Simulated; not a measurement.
# Rb: melt and quench

The task, for Rb: follow a random packing through a hot liquid and a fast quench, and see what structure it leaves.

Method: DFT PBE, scalar-relativistic, plane waves, PAW.

## Step 1: The starting structure

It takes space group C2/c (No. 15, monoclinic). The conventional cell has a = 23.957 Å, b = 7.839 Å, c = 8.007 Å, α = 90.00°, β = 106.17°, γ = 90.00°.

Coordinates:

```cif
data_structure
_symmetry_space_group_name_H-M 'P 1'
_symmetry_Int_Tables_number 1
_cell_length_a 12.6034
_cell_length_b 12.6034
_cell_length_c 8.0067
_cell_angle_alpha 105.349
_cell_angle_beta 105.349
_cell_angle_gamma 36.240
_cell_volume 722.11
loop_
_atom_site_label
_atom_site_type_symbol
_atom_site_fract_x
_atom_site_fract_y
_atom_site_fract_z
_atom_site_occupancy
Rb1 Rb 0.82764 0.30057 0.55918 1
Rb2 Rb 0.69943 0.17236 0.94082 1
Rb3 Rb 0.46319 0.91443 0.68620 1
Rb4 Rb 0.17236 0.69943 0.44082 1
Rb5 Rb 0.53681 0.08557 0.31379 1
Rb6 Rb 0.08557 0.53681 0.81380 1
Rb7 Rb 0.30057 0.82764 0.05918 1
Rb8 Rb 0.91443 0.46319 0.18621 1
```

The structure comes from the Materials Project (structure only).

## Step 2: Quick check of gap, pressure and forces

The input, input.yaml:

```yaml
crystal:
  lattice:
    - [11.978369, -3.919739, 0.0]
    - [11.978369, 3.919739, 0.0]
    - [-2.229886, 0.0, 7.689872]
  atoms:
    - { symbol: Rb, position: [0.827639, 0.300569, 0.559181] }
    - { symbol: Rb, position: [0.699431, 0.172361, 0.940819] }
    - { symbol: Rb, position: [0.463193, 0.914429, 0.686205] }
    - { symbol: Rb, position: [0.172361, 0.699431, 0.440819] }
    - { symbol: Rb, position: [0.536807, 0.085571, 0.313795] }
    - { symbol: Rb, position: [0.085571, 0.536807, 0.813795] }
    - { symbol: Rb, position: [0.300569, 0.827639, 0.059181] }
    - { symbol: Rb, position: [0.914429, 0.463193, 0.186205] }
basis:
  ecutwfc: 420
kpoints:
  mp_grid: { grid: [4, 4, 4] }
hamiltonian:
  xc: pbe
scf:
  occupations: { method: gaussian, width: 0.1 }
output:
  forces: true
  stress: true
  eigenvalues: true
```

Launch:

```bash
> dft run input.yaml --threads 2 --pin off --max-ram 5120MiB --backend cpu --events-out ev --progress --plain --runs-dir out
```

The program printed, shortened:

```text
Warning: RAYON_NUM_THREADS=2 ignored (pool sized by the plan → 2); use --threads N
[...]
Pseudopotentials: kind: paw
Pseudopotential: Rb, paw, valence charge 9, recommended cutoff 420 eV (normal), Rb.paw
Functional definition: PBE
[...]
Crystal: 8 atoms, lattice volume = 722.111 Å³
Basis set: ecut = 420 eV, 14095 PW (Γ), exchange–correlation on 180×180×108 points (8 copies of the dense FFT grid, shifted against one another)
Bands: 44, of which v1, the nominal top of the filled ones, is band 36 counted from 1 (35 counted from 0)
Symmetry: 4 space group operations
Space group: C2/c (ITA 15), of the structure as read, at distance tolerance 9.0e-5 Å
k-points: 24 of 64
[...]
Entropy (-TS):   -0.029347 eV (-3.668 meV/atom)
Fermi energy:    1.965831 eV
[...]
--- Forces (eV/Å), atoms counted from 1 ---
  atom   1  Rb    -0.01280742     0.02581226     0.01033408
  atom   2  Rb     0.01280742     0.02581226    -0.01033408
  atom   3  Rb    -0.00796029     0.02535820     0.00141990
  atom   4  Rb     0.01280742    -0.02581226    -0.01033408
  atom   5  Rb     0.00796029    -0.02535820    -0.00141990
  atom   6  Rb     0.00796029     0.02535820    -0.00141990
  atom   7  Rb    -0.01280742    -0.02581226     0.01033408
  atom   8  Rb    -0.00796029    -0.02535820     0.00141990
[...]
--- Stress (GPa, compression-positive) ---
        0.094178       0.000000      -0.073913
        0.000000       0.071676       0.000000
       -0.073913       0.000000      -0.056833
  P = ⅓ Tr σ = 0.0363 GPa (0.363 kbar)
--- Band table (eV; the first three rows and the last of 24) ---
[...]
```

Wall time 44 s (2 threads of Arm Neoverse N1, shared host); peak memory 1.2 GiB.

The probe gives pressure 0.0 GPa, largest force 0.03 eV/Å, gap on this mesh none (metal). The gap decides the next run's mesh: 6×6×6 points.

## Step 3: Full relaxation

Edit input.yaml of step 2 so:

```diff
@@ -17,3 +17,3 @@
 kpoints:
-  mp_grid: { grid: [4, 4, 4] }
+  mp_grid: { grid: [6, 6, 6] }
 hamiltonian:
@@ -26 +26,6 @@
   eigenvalues: true
+relax:
+  adjacent_minimum: "off"
+  f_tol: 0.01
+  max_steps: 80
+  cell: { stress_tol: 0.05 }
```

Launch:

```bash
> dft run input.yaml --threads 2 --pin off --max-ram 5120MiB --backend cpu --events-out ev --progress --plain --runs-dir out
```

The program printed:

```text
Warning: RAYON_NUM_THREADS=2 ignored (pool sized by the plan → 2); use --threads N
Engine: dft, aarch64-unknown-linux-gnu
Pseudopotentials: kind: paw
Pseudopotential: Rb, paw, valence charge 9, recommended cutoff 420 eV (normal), Rb.paw
Functional definition: PBE
  parameter kappa = 0.804
  parameter beta = 0.06672455060314922
  exchange = pbe_x(kappa = kappa, mu = beta*pi^2/3)
  correlation = pbe_c(beta = beta)
Crystal: 8 atoms, lattice volume = 722.111 Å³
Basis set: ecut = 420 eV, 14095 PW (Γ), exchange–correlation on 180×180×108 points (8 copies of the dense FFT grid, shifted against one another)
Bands: 44, of which v1, the nominal top of the filled ones, is band 36 counted from 1 (35 counted from 0)
Symmetry: 4 space group operations
Space group: C2/c (ITA 15), of the structure as read, at distance tolerance 9.0e-5 Å
k-points: 68 of 216
Non-local potential: Rb, projectors of the file, l = 0: 3, l = 1: 2, l = 2: 2
PAW form: soft (Blöchl's): semilocal exchange-correlation on the pseudo side does not see the compensation charge
PAW one-centre angular grid: Rb, 110 points (default); XC on 64 Gauss nodes
Initial density: superposition of atomic densities (neutral atoms: chi_scale 0, normalization atom), corrected by the library's trained network
Initial wavefunctions: pseudopotential atomic-orbital guess
Functional: x = pbe(κ = 0.804, μ = 0.2195149727645171), c = pbe(β = 0.06672455060314922)
SCF iter   1: F=—  HF=-26138.772391 eV  |F-HF|=—  |Δ(HF+E_count)|=         —  Δρ=1.97e-4  dr2=7.49e-4  ethr=1.77e-3  ⟨swp⟩=11.8  Hψ=13314  notcnv=0
preconditioner: auto → Kerker (q_TF=auto, 1.858 Å⁻¹)  [metal: Δε(μ)=0.022 eV  Ē_g=1.598 eV  σ=0.100 eV  W_gap=0.12  n_scr=78 (ndim 8)  ℏωp=3.9 eV  f_vac=0.000  D(μ)=7.86/eV (n_scr^D=32)]
SCF iter   2: F=—  HF=-26138.771826 eV  |F-HF|=—  |Δ(HF+E_count)|=   5.66e-4  Δρ=1.28e-4  dr2=2.83e-4  ethr=1.04e-6  ⟨swp⟩=3.9  Hψ=8183  notcnv=0  defer=4
SCF iter   3: F=—  HF=-26138.771901 eV  |F-HF|=—  |Δ(HF+E_count)|=   7.50e-5  Δρ=6.15e-5  dr2=9.46e-5  ethr=3.94e-7  ⟨swp⟩=2.0  Hψ=3176  notcnv=0  defer=4
SCF iter   4: F=—  HF=-26138.771838 eV  |F-HF|=—  |Δ(HF+E_count)|=   6.29e-5  Δρ=5.14e-5  dr2=2.49e-5  ethr=1.31e-7  ⟨swp⟩=2.0  Hψ=3174  notcnv=0  defer=4
SCF iter   5: F=—  HF=-26138.771837 eV  |F-HF|=—  |Δ(HF+E_count)|=   1.20e-6  Δρ=1.41e-5  dr2=2.59e-6  ethr=3.46e-8  ⟨swp⟩=2.0  Hψ=3175  notcnv=0  defer=4
SCF iter   6: F=—  HF=-26138.771837 eV  |F-HF|=—  |Δ(HF+E_count)|=   3.18e-9  Δρ=6.57e-6  dr2=5.92e-7  ethr=3.60e-9  ⟨swp⟩=2.0  Hψ=3200  notcnv=0  defer=4
SCF iter   7: F=—  HF=-26138.771837 eV  |F-HF|=—  |Δ(HF+E_count)|=   4.94e-8  Δρ=3.14e-6  dr2=1.29e-7  ethr=8.22e-10  ⟨swp⟩=1.9  Hψ=3015  notcnv=0  defer=4
SCF iter   8: F=-26138.771837 eV  HF=-26138.771837 eV  |F-HF|=1.13e-8  |Δ(HF+E_count)|=   1.28e-8  Δρ=1.27e-6  dr2=2.09e-8  ethr=1.39e-10  ⟨swp⟩=13.8  Hψ=16145  notcnv=0
SCF 1 converged in 8 iterations: F = -26138.771837 eV  dr2 = 2.09e-8
relax step   1: F+E_penalty+E_count = -26138.77183664 eV  Δ(F+E_penalty+E_count) = +0.000e0 eV  max|allowed force component| = 2.581e-2 eV/Å  Δτ_max = 0.0000 Å  P = +0.038 GPa  Ω = 722.111 Å³  (8 SCF iters, dr2 threshold 1.00e-7 eV, accepted)
Crystal: 8 atoms, lattice volume = 723.049 Å³
Basis set: ecut = 420 eV, 14147 PW (Γ), exchange–correlation on 180×180×108 points (8 copies of the dense FFT grid, shifted against one another)
Initial density: handed on by an earlier stage of this run
Initial wavefunctions: those handed on with the density
iter 1 solved again at ethr=6.06e-7 eV; its pass at ethr=3.10e-3 eV (dr2=4.36e-4 eV) is discarded
SCF iter   1: F=—  HF=-26138.776710 eV  |F-HF|=—  |Δ(HF+E_count)|=         —  Δρ=2.60e-5  dr2=1.98e-5  ethr=6.06e-7  ⟨swp⟩=3.3  Hψ=17420  notcnv=0
preconditioner: auto → Kerker (q_TF=auto, 1.857 Å⁻¹)  [metal: Δε(μ)=0.024 eV  Ē_g=1.596 eV  σ=0.100 eV  W_gap=0.13  n_scr=78 (ndim 8)  ℏωp=3.9 eV  f_vac=0.000  D(μ)=7.94/eV (n_scr^D=32)]
SCF iter   2: F=—  HF=-26138.776640 eV  |F-HF|=—  |Δ(HF+E_count)|=   6.97e-5  Δρ=1.66e-5  dr2=1.07e-5  ethr=2.75e-8  ⟨swp⟩=1.0  Hψ=2992  notcnv=0
SCF iter   3: F=—  HF=-26138.776642 eV  |F-HF|=—  |Δ(HF+E_count)|=   1.40e-6  Δρ=5.98e-6  dr2=1.52e-6  ethr=1.48e-8  ⟨swp⟩=2.0  Hψ=3358  notcnv=0
SCF iter   4: F=—  HF=-26138.776642 eV  |F-HF|=—  |Δ(HF+E_count)|=   2.36e-8  Δρ=1.61e-6  dr2=8.66e-8  ethr=2.11e-9  ⟨swp⟩=2.0  Hψ=3278  notcnv=0
SCF iter   5: F=-26138.776642 eV  HF=-26138.776642 eV  |F-HF|=8.22e-10  |Δ(HF+E_count)|=   1.01e-8  Δρ=6.73e-7  dr2=9.86e-9  ethr=5.78e-11  ⟨swp⟩=7.7  Hψ=12442  notcnv=0
SCF 2 converged in 5 iterations: F = -26138.776642 eV  dr2 = 9.86e-9
relax step   2: F+E_penalty+E_count = -26138.77664172 eV  Δ(F+E_penalty+E_count) = -4.805e-3 eV  max|allowed force component| = 2.454e-2 eV/Å  Δτ_max = 0.0118 Å  P = +0.033 GPa  Ω = 723.049 Å³  energy of the carried Pulay correction = -6.483e-7 eV  (5 SCF iters, dr2 threshold 4.16e-8 eV, accepted)
Crystal: 8 atoms, lattice volume = 724.738 Å³
Basis set: ecut = 420 eV, 14175 PW (Γ), exchange–correlation on 180×180×108 points (8 copies of the dense FFT grid, shifted against one another)
iter 1 solved again at ethr=2.35e-6 eV; its pass at ethr=3.10e-3 eV (dr2=1.70e-3 eV) is discarded
SCF iter   1: F=—  HF=-26138.801994 eV  |F-HF|=—  |Δ(HF+E_count)|=         —  Δρ=2.28e-4  dr2=1.34e-3  ethr=2.35e-6  ⟨swp⟩=5.2  Hψ=21206  notcnv=0
preconditioner: auto → Kerker (q_TF=auto, 1.857 Å⁻¹)  [metal: Δε(μ)=0.008 eV  Ē_g=1.599 eV  σ=0.100 eV  W_gap=0.05  n_scr=78 (ndim 8)  ℏωp=3.9 eV  f_vac=0.000  D(μ)=8.41/eV (n_scr^D=32)]
SCF iter   2: F=—  HF=-26138.802068 eV  |F-HF|=—  |Δ(HF+E_count)|=   7.45e-5  Δρ=1.43e-4  dr2=6.91e-4  ethr=1.86e-6  ⟨swp⟩=1.0  Hψ=2992  notcnv=0
SCF iter   3: F=—  HF=-26138.802195 eV  |F-HF|=—  |Δ(HF+E_count)|=   1.27e-4  Δρ=4.39e-5  dr2=8.22e-5  ethr=9.59e-7  ⟨swp⟩=3.0  Hψ=4962  notcnv=0
SCF iter   4: F=—  HF=-26138.802207 eV  |F-HF|=—  |Δ(HF+E_count)|=   1.16e-5  Δρ=1.15e-5  dr2=4.23e-6  ethr=1.14e-7  ⟨swp⟩=2.0  Hψ=3285  notcnv=0
SCF iter   5: F=—  HF=-26138.802129 eV  |F-HF|=—  |Δ(HF+E_count)|=   7.75e-5  Δρ=4.01e-6  dr2=3.08e-7  ethr=5.87e-9  ⟨swp⟩=3.3  Hψ=5232  notcnv=0
SCF iter   6: F=—  HF=-26138.802129 eV  |F-HF|=—  |Δ(HF+E_count)|=   1.34e-7  Δρ=1.11e-6  dr2=4.86e-8  ethr=4.28e-10  ⟨swp⟩=2.0  Hψ=3285  notcnv=0
SCF iter   7: F=-26138.802129 eV  HF=-26138.802129 eV  |F-HF|=4.14e-9  |Δ(HF+E_count)|=   8.78e-9  Δρ=4.18e-7  dr2=9.33e-9  ethr=5.23e-11  ⟨swp⟩=9.6  Hψ=14367  notcnv=0
SCF 3 converged in 7 iterations: F = -26138.802129 eV  dr2 = 9.33e-9
relax step   3: F+E_penalty+E_count = -26138.80212915 eV  Δ(F+E_penalty+E_count) = -2.549e-2 eV  max|allowed force component| = 9.621e-3 eV/Å  Δτ_max = 0.1173 Å  P = +0.015 GPa  Ω = 724.738 Å³  energy of the carried Pulay correction = -1.813e-6 eV  (7 SCF iters, dr2 threshold 3.77e-8 eV, accepted)
Crystal: 8 atoms, lattice volume = 726.075 Å³
Basis set: ecut = 420 eV, 14189 PW (Γ), exchange–correlation on 180×180×108 points (8 copies of the dense FFT grid, shifted against one another)
iter 1 solved again at ethr=1.17e-6 eV; its pass at ethr=3.10e-3 eV (dr2=8.43e-4 eV) is discarded
SCF iter   1: F=—  HF=-26138.805885 eV  |F-HF|=—  |Δ(HF+E_count)|=         —  Δρ=1.25e-4  dr2=3.35e-4  ethr=1.17e-6  ⟨swp⟩=4.1  Hψ=18353  notcnv=0
preconditioner: auto → Kerker (q_TF=auto, 1.856 Å⁻¹)  [metal: Δε(μ)=0.022 eV  Ē_g=1.595 eV  σ=0.100 eV  W_gap=0.12  n_scr=78 (ndim 8)  ℏωp=3.9 eV  f_vac=0.000  D(μ)=8.52/eV (n_scr^D=32)]
SCF iter   2: F=—  HF=-26138.805916 eV  |F-HF|=—  |Δ(HF+E_count)|=   3.10e-5  Δρ=7.68e-5  dr2=1.67e-4  ethr=4.66e-7  ⟨swp⟩=1.0  Hψ=2992  notcnv=0
SCF iter   3: F=—  HF=-26138.805968 eV  |F-HF|=—  |Δ(HF+E_count)|=   5.28e-5  Δρ=2.53e-5  dr2=1.91e-5  ethr=2.32e-7  ⟨swp⟩=2.6  Hψ=4725  notcnv=0
SCF iter   4: F=—  HF=-26138.805973 eV  |F-HF|=—  |Δ(HF+E_count)|=   4.83e-6  Δρ=6.91e-6  dr2=1.15e-6  ethr=2.66e-8  ⟨swp⟩=2.0  Hψ=3281  notcnv=0
SCF iter   5: F=—  HF=-26138.805900 eV  |F-HF|=—  |Δ(HF+E_count)|=   7.37e-5  Δρ=2.90e-6  dr2=1.94e-7  ethr=1.60e-9  ⟨swp⟩=2.7  Hψ=5044  notcnv=0
SCF iter   6: F=—  HF=-26138.805900 eV  |F-HF|=—  |Δ(HF+E_count)|=   1.84e-8  Δρ=7.21e-7  dr2=1.62e-8  ethr=2.70e-10  ⟨swp⟩=2.0  Hψ=4851  notcnv=0
SCF iter   7: F=—  HF=-26138.805900 eV  |F-HF|=—  |Δ(HF+E_count)|=   4.20e-9  Δρ=2.62e-7  dr2=3.91e-9  ethr=2.25e-11  ⟨swp⟩=2.0  Hψ=3292  notcnv=0
SCF iter   8: F=—  HF=-26138.805900 eV  |F-HF|=—  |Δ(HF+E_count)|=  1.93e-10  Δρ=8.73e-8  dr2=1.50e-10  ethr=5.42e-12  ⟨swp⟩=2.1  Hψ=3485  notcnv=0
SCF iter   9: F=-26138.805900 eV  HF=-26138.805900 eV  |F-HF|=0.00e0  |Δ(HF+E_count)|=  5.09e-11  Δρ=2.30e-8  dr2=8.35e-12  ethr=1.00e-12  ⟨swp⟩=8.4  Hψ=12247  notcnv=0
SCF 4 converged in 9 iterations: F = -26138.805900 eV  dr2 = 8.35e-12
relax step   4: F+E_penalty+E_count = -26138.80589957 eV  Δ(F+E_penalty+E_count) = -3.770e-3 eV  max|allowed force component| = 2.009e-3 eV/Å  Δτ_max = 0.0671 Å  P = +0.009 GPa  Ω = 726.075 Å³  energy of the carried Pulay correction = -2.734e-6 eV  (9 SCF iters, accepted)
Initial wavefunctions: pseudopotential atomic-orbital guess (no wavefunctions were taken with the density)
iter 1 solved again at ethr=6.37e-8 eV; its pass at ethr=3.10e-3 eV (dr2=4.58e-5 eV) is discarded
SCF iter   1: F=—  HF=-26138.805648 eV  |F-HF|=—  |Δ(HF+E_count)|=         —  Δρ=3.47e-6  dr2=7.48e-9  ethr=6.37e-8  ⟨swp⟩=6.7  Hψ=25778  notcnv=0
eigensolver tolerance schedule: the retry pair's looser diagonalisation over-reported the residual by 6128.18 of it (diagonalisation noise at 0.14 of the residual, at the tolerance the schedule requests for it); recorded, not acted on — ethr = c·dr2/N_el stays at c = 1.0e-1
preconditioner: auto → Kerker (q_TF=auto, 1.856 Å⁻¹)  [metal: Δε(μ)=0.021 eV  Ē_g=1.595 eV  σ=0.100 eV  W_gap=0.12  n_scr=78 (ndim 8)  ℏωp=3.9 eV  f_vac=0.000  D(μ)=8.52/eV (n_scr^D=32)]
SCF iter   2: F=—  HF=-26138.805906 eV  |F-HF|=—  |Δ(HF+E_count)|=   2.58e-4  Δρ=1.79e-6  dr2=1.94e-9  ethr=1.04e-11  ⟨swp⟩=3.9  Hψ=7021  notcnv=0
SCF iter   3: F=-26138.805906 eV  HF=-26138.805906 eV  |F-HF|=7.28e-11  |Δ(HF+E_count)|=   7.48e-8  Δρ=1.09e-7  dr2=3.04e-11  ethr=1.00e-12  ⟨swp⟩=6.1  Hψ=15174  notcnv=0
the search or the solves at the SCF's close seem to have found levels that the self-consistency loop had missed (the run counts 1). By its estimate they hold under 1e-12 electrons; where the run keeps them, the occupations were computed again with them
SCF 5 converged in 3 iterations: F = -26138.805906 eV  dr2 = 3.04e-11
relax step   5: F+E_penalty+E_count = -26138.80590624 eV  Δ(F+E_penalty+E_count) = -6.671e-6 eV  max|allowed force component| = 2.009e-3 eV/Å  Δτ_max = 0.0000 Å  P = +0.009 GPa  Ω = 726.075 Å³  stress off target by 1.34e-2 GPa  SCF on the basis re-selected at this cell (its energy is not comparable with the rows above)  (3 SCF iters)
basis re-selected at this cell: Δ(F+E_penalty+E_count) = -6.671e-6 eV, ΔP = +0.000 GPa vs the last step (what re-selecting the basis moved, of the pressure what is left beyond the Pulay correction that the steps carried, after the strain that the cell walked since its last selection, with what the two solves' SCF thresholds leave and, on support functions, any second-order correction that the steps lacked; it is no measure of the basis error at this ecutwfc). This SCF's stress stands 1.34e-2 GPa from its target on what of the cell is left free (relax.cell.stress_tol is 5.00e-2 GPa) and its largest allowed force component is 2.01e-3 eV/Å (relax.f_tol is 1.00e-2 eV/Å): within both
SCF converged after 3 iterations
Free energy (F): -26138.805906 eV
Harris-Foulkes:  -26138.805906 eV  (|F-HF|=7.28e-11)
Internal energy: -26138.763325 eV  (E = F + TS)
E sigma→0 (E₀):  -26138.784616 eV
Entropy (-TS):   -0.042581 eV (-5.323 meV/atom)
Fermi energy:    1.954330 eV
--- Per-component energies (eV) ---
  E_band       = -950.676596
  E_kinetic    = 1526.010799
  E_local      = -5664.802927  (includes V_loc(G=0)·N_el)
  E_nonlocal   = 1388.664099
  E_hartree    = 1588.251852
  E_xc         = -1034.041841
  E_vxc        = -1081.263809  (∫ρ·V_xc dr)
  E_paw        = -20944.158615  (= ΣΔE_a)
  E_vpaw       = -295.788684  (= ΣTr[D̂ρ^β])
  E_aug_tail   = -0.000007  (compensation charges beyond the density's cutoff)
  E_ewald      = -2998.686683
  E_smearing   = -0.042581  (= −TS)
  E_closure    = -0.000000  (closes the sum)
  Σ components = -26138.805906   (vs F -26138.805906, Δ=0.00e0)
--- Forces (eV/Å), atoms counted from 1 ---
  atom   1  Rb     0.00200899    -0.00096650    -0.00012485
  atom   2  Rb    -0.00200899    -0.00096650     0.00012485
  atom   3  Rb     0.00091962     0.00011079     0.00014638
  atom   4  Rb    -0.00200899     0.00096650     0.00012485
  atom   5  Rb    -0.00091962    -0.00011079    -0.00014638
  atom   6  Rb    -0.00091962     0.00011079    -0.00014638
  atom   7  Rb     0.00200899     0.00096650    -0.00012485
  atom   8  Rb     0.00091962    -0.00011079     0.00014638
  max |Σ_I F_I| component: 6.51e-19 eV/Å
--- Stress (GPa, compression-positive) ---
        0.004436       0.000000      -0.005563
        0.000000       0.012151      -0.000000
       -0.005563      -0.000000       0.009974
  P = ⅓ Tr σ = 0.0089 GPa (0.089 kbar)
--- Band table (eV; the first three rows and the last of 68) ---
  k-point 0: bands = ["-26.9463", "-26.9423", "-26.9423", "-26.9422", "-26.9422", "-26.9416", "-26.9416", "-26.9386", "-11.0704", "-11.0703", "-11.0701", "-11.0700", "-11.0587", "-11.0571", "-11.0570", "-11.0381", "-11.0381", "-11.0282", "-11.0281", "-11.0277", "-11.0277", "-11.0219", "-11.0219", "-11.0218", "-11.0217", "-11.0028", "-11.0028", "-11.0020", "-11.0020", "-10.9885", "-10.9885", "-10.9882", "-0.0214", "1.3300", "1.3308", "2.5791", "2.5796", "2.5826", "2.5831", "2.8634", "2.8642", "2.8653", "2.8660", "3.1977"]
  k-point 1: bands = ["-26.9460", "-26.9427", "-26.9424", "-26.9421", "-26.9418", "-26.9418", "-26.9415", "-26.9389", "-11.0728", "-11.0713", "-11.0664", "-11.0639", "-11.0586", "-11.0574", "-11.0525", "-11.0511", "-11.0449", "-11.0378", "-11.0318", "-11.0274", "-11.0235", "-11.0222", "-11.0181", "-11.0156", "-11.0077", "-11.0066", "-11.0028", "-10.9983", "-10.9982", "-10.9963", "-10.9899", "-10.9888", "0.0714", "1.2013", "1.6044", "1.9962", "2.2004", "2.5519", "2.7832", "2.8501", "2.9324", "3.1745", "3.2042", "3.2854"]
  k-point 2: bands = ["-26.9451", "-26.9430", "-26.9429", "-26.9424", "-26.9416", "-26.9415", "-26.9411", "-26.9396", "-11.0716", "-11.0650", "-11.0648", "-11.0626", "-11.0618", "-11.0550", "-11.0549", "-11.0546", "-11.0537", "-11.0400", "-11.0354", "-11.0352", "-11.0166", "-11.0156", "-11.0127", "-11.0102", "-11.0096", "-11.0065", "-11.0024", "-11.0004", "-10.9967", "-10.9950", "-10.9945", "-10.9898", "0.3434", "1.2292", "1.3412", "1.7540", "2.0070", "2.6992", "2.8841", "3.0436", "3.0641", "3.0687", "3.1667", "3.2022"]
  k-point 67: bands = ["-26.9440", "-26.9440", "-26.9428", "-26.9428", "-26.9414", "-26.9414", "-26.9404", "-26.9404", "-11.0677", "-11.0677", "-11.0663", "-11.0663", "-11.0611", "-11.0611", "-11.0475", "-11.0475", "-11.0446", "-11.0446", "-11.0420", "-11.0420", "-11.0166", "-11.0166", "-11.0133", "-11.0133", "-11.0028", "-11.0028", "-11.0013", "-11.0013", "-10.9977", "-10.9977", "-10.9916", "-10.9916", "0.7778", "0.7778", "1.4131", "1.4131", "2.5213", "2.5213", "2.9607", "2.9607", "2.9631", "2.9631", "3.2738", "3.2738"]
--- Relaxed structure (4 steps of the walk, 4 accepted, 1 SCFs on fresh bases) ---
  F+E_penalty+E_count = -26138.80590624 eV   max|allowed force component| = 2.009e-3 eV/Å   (the final SCF, on the basis selected at the relaxed cell)
  cell:  # Å, volume = 726.0748 Å³
    - [12.0588410173656, -3.992441229383032, -0.3027577555100796]
    - [12.0588410173656, 3.992441229383032, -0.3027577555100796]
    - [-2.439231012813941, 1.954146217024278e-17, 7.60186507825182]
  atoms:
    - { symbol: Rb, position: [0.8120397453648354, 0.3125557198216519, 0.5625404968671508] }
    - { symbol: Rb, position: [0.687444280178348, 0.18796025463516458, 0.9374595031328491] }
    - { symbol: Rb, position: [0.4372233704899997, 0.9375034530340189, 0.6874886931790557] }
    - { symbol: Rb, position: [0.18796025463516464, 0.6874442801783481, 0.4374595031328492] }
    - { symbol: Rb, position: [0.5627766295100005, 0.06249654696598117, 0.31251130682094397] }
    - { symbol: Rb, position: [0.06249654696598117, 0.5627766295100004, 0.812511306820944] }
    - { symbol: Rb, position: [0.31255571982165187, 0.8120397453648354, 0.06254049686715077] }
    - { symbol: Rb, position: [0.9375034530340187, 0.43722337048999954, 0.18748869317905598] }
```

Wall time 11 min (2 threads of Arm Neoverse N1, shared host); peak memory 1.9 GiB.

The steps of the relaxation:

```csv
step,energy from step 1 (eV/cell),largest force component (eV/Å),pressure (GPa),volume (Å³)
1,0.0000,0.0258,0.04,722.11
2,-0.0048,0.0245,0.03,723.05
3,-0.0303,0.0096,0.02,724.74
4,-0.0341,0.0020,0.01,726.07
5,-0.0341,0.0020,0.01,726.07
```

Step 1 is the start. Step 5 repeats the geometry before it on a plane-wave basis chosen anew for that cell, so its energy need not be comparable with the rows above.

Lengths and angles in the start's conventional setting:

|  | before | after | change |
| --- | --- | --- | --- |
| a (Å) | 23.957 | 24.125 | +0.7 % |
| b (Å) | 7.839 | 7.985 | +1.9 % |
| c (Å) | 8.007 | 7.984 | -0.3 % |
| β (°) | 106.17 | 109.23 | +2.9 % |
| volume (Å³/atom) | 90.26 | 90.76 | +0.5 % |
| shortest distance (Å) | 4.739 | 4.891 | +3.2 % |
| space group (0.01 Å) | C2/c | C2/m | changed |

Forces and stress were held to the start's 4 operations: a distortion of lower symmetry was not tested.

(Continued in part 2 of 3.)
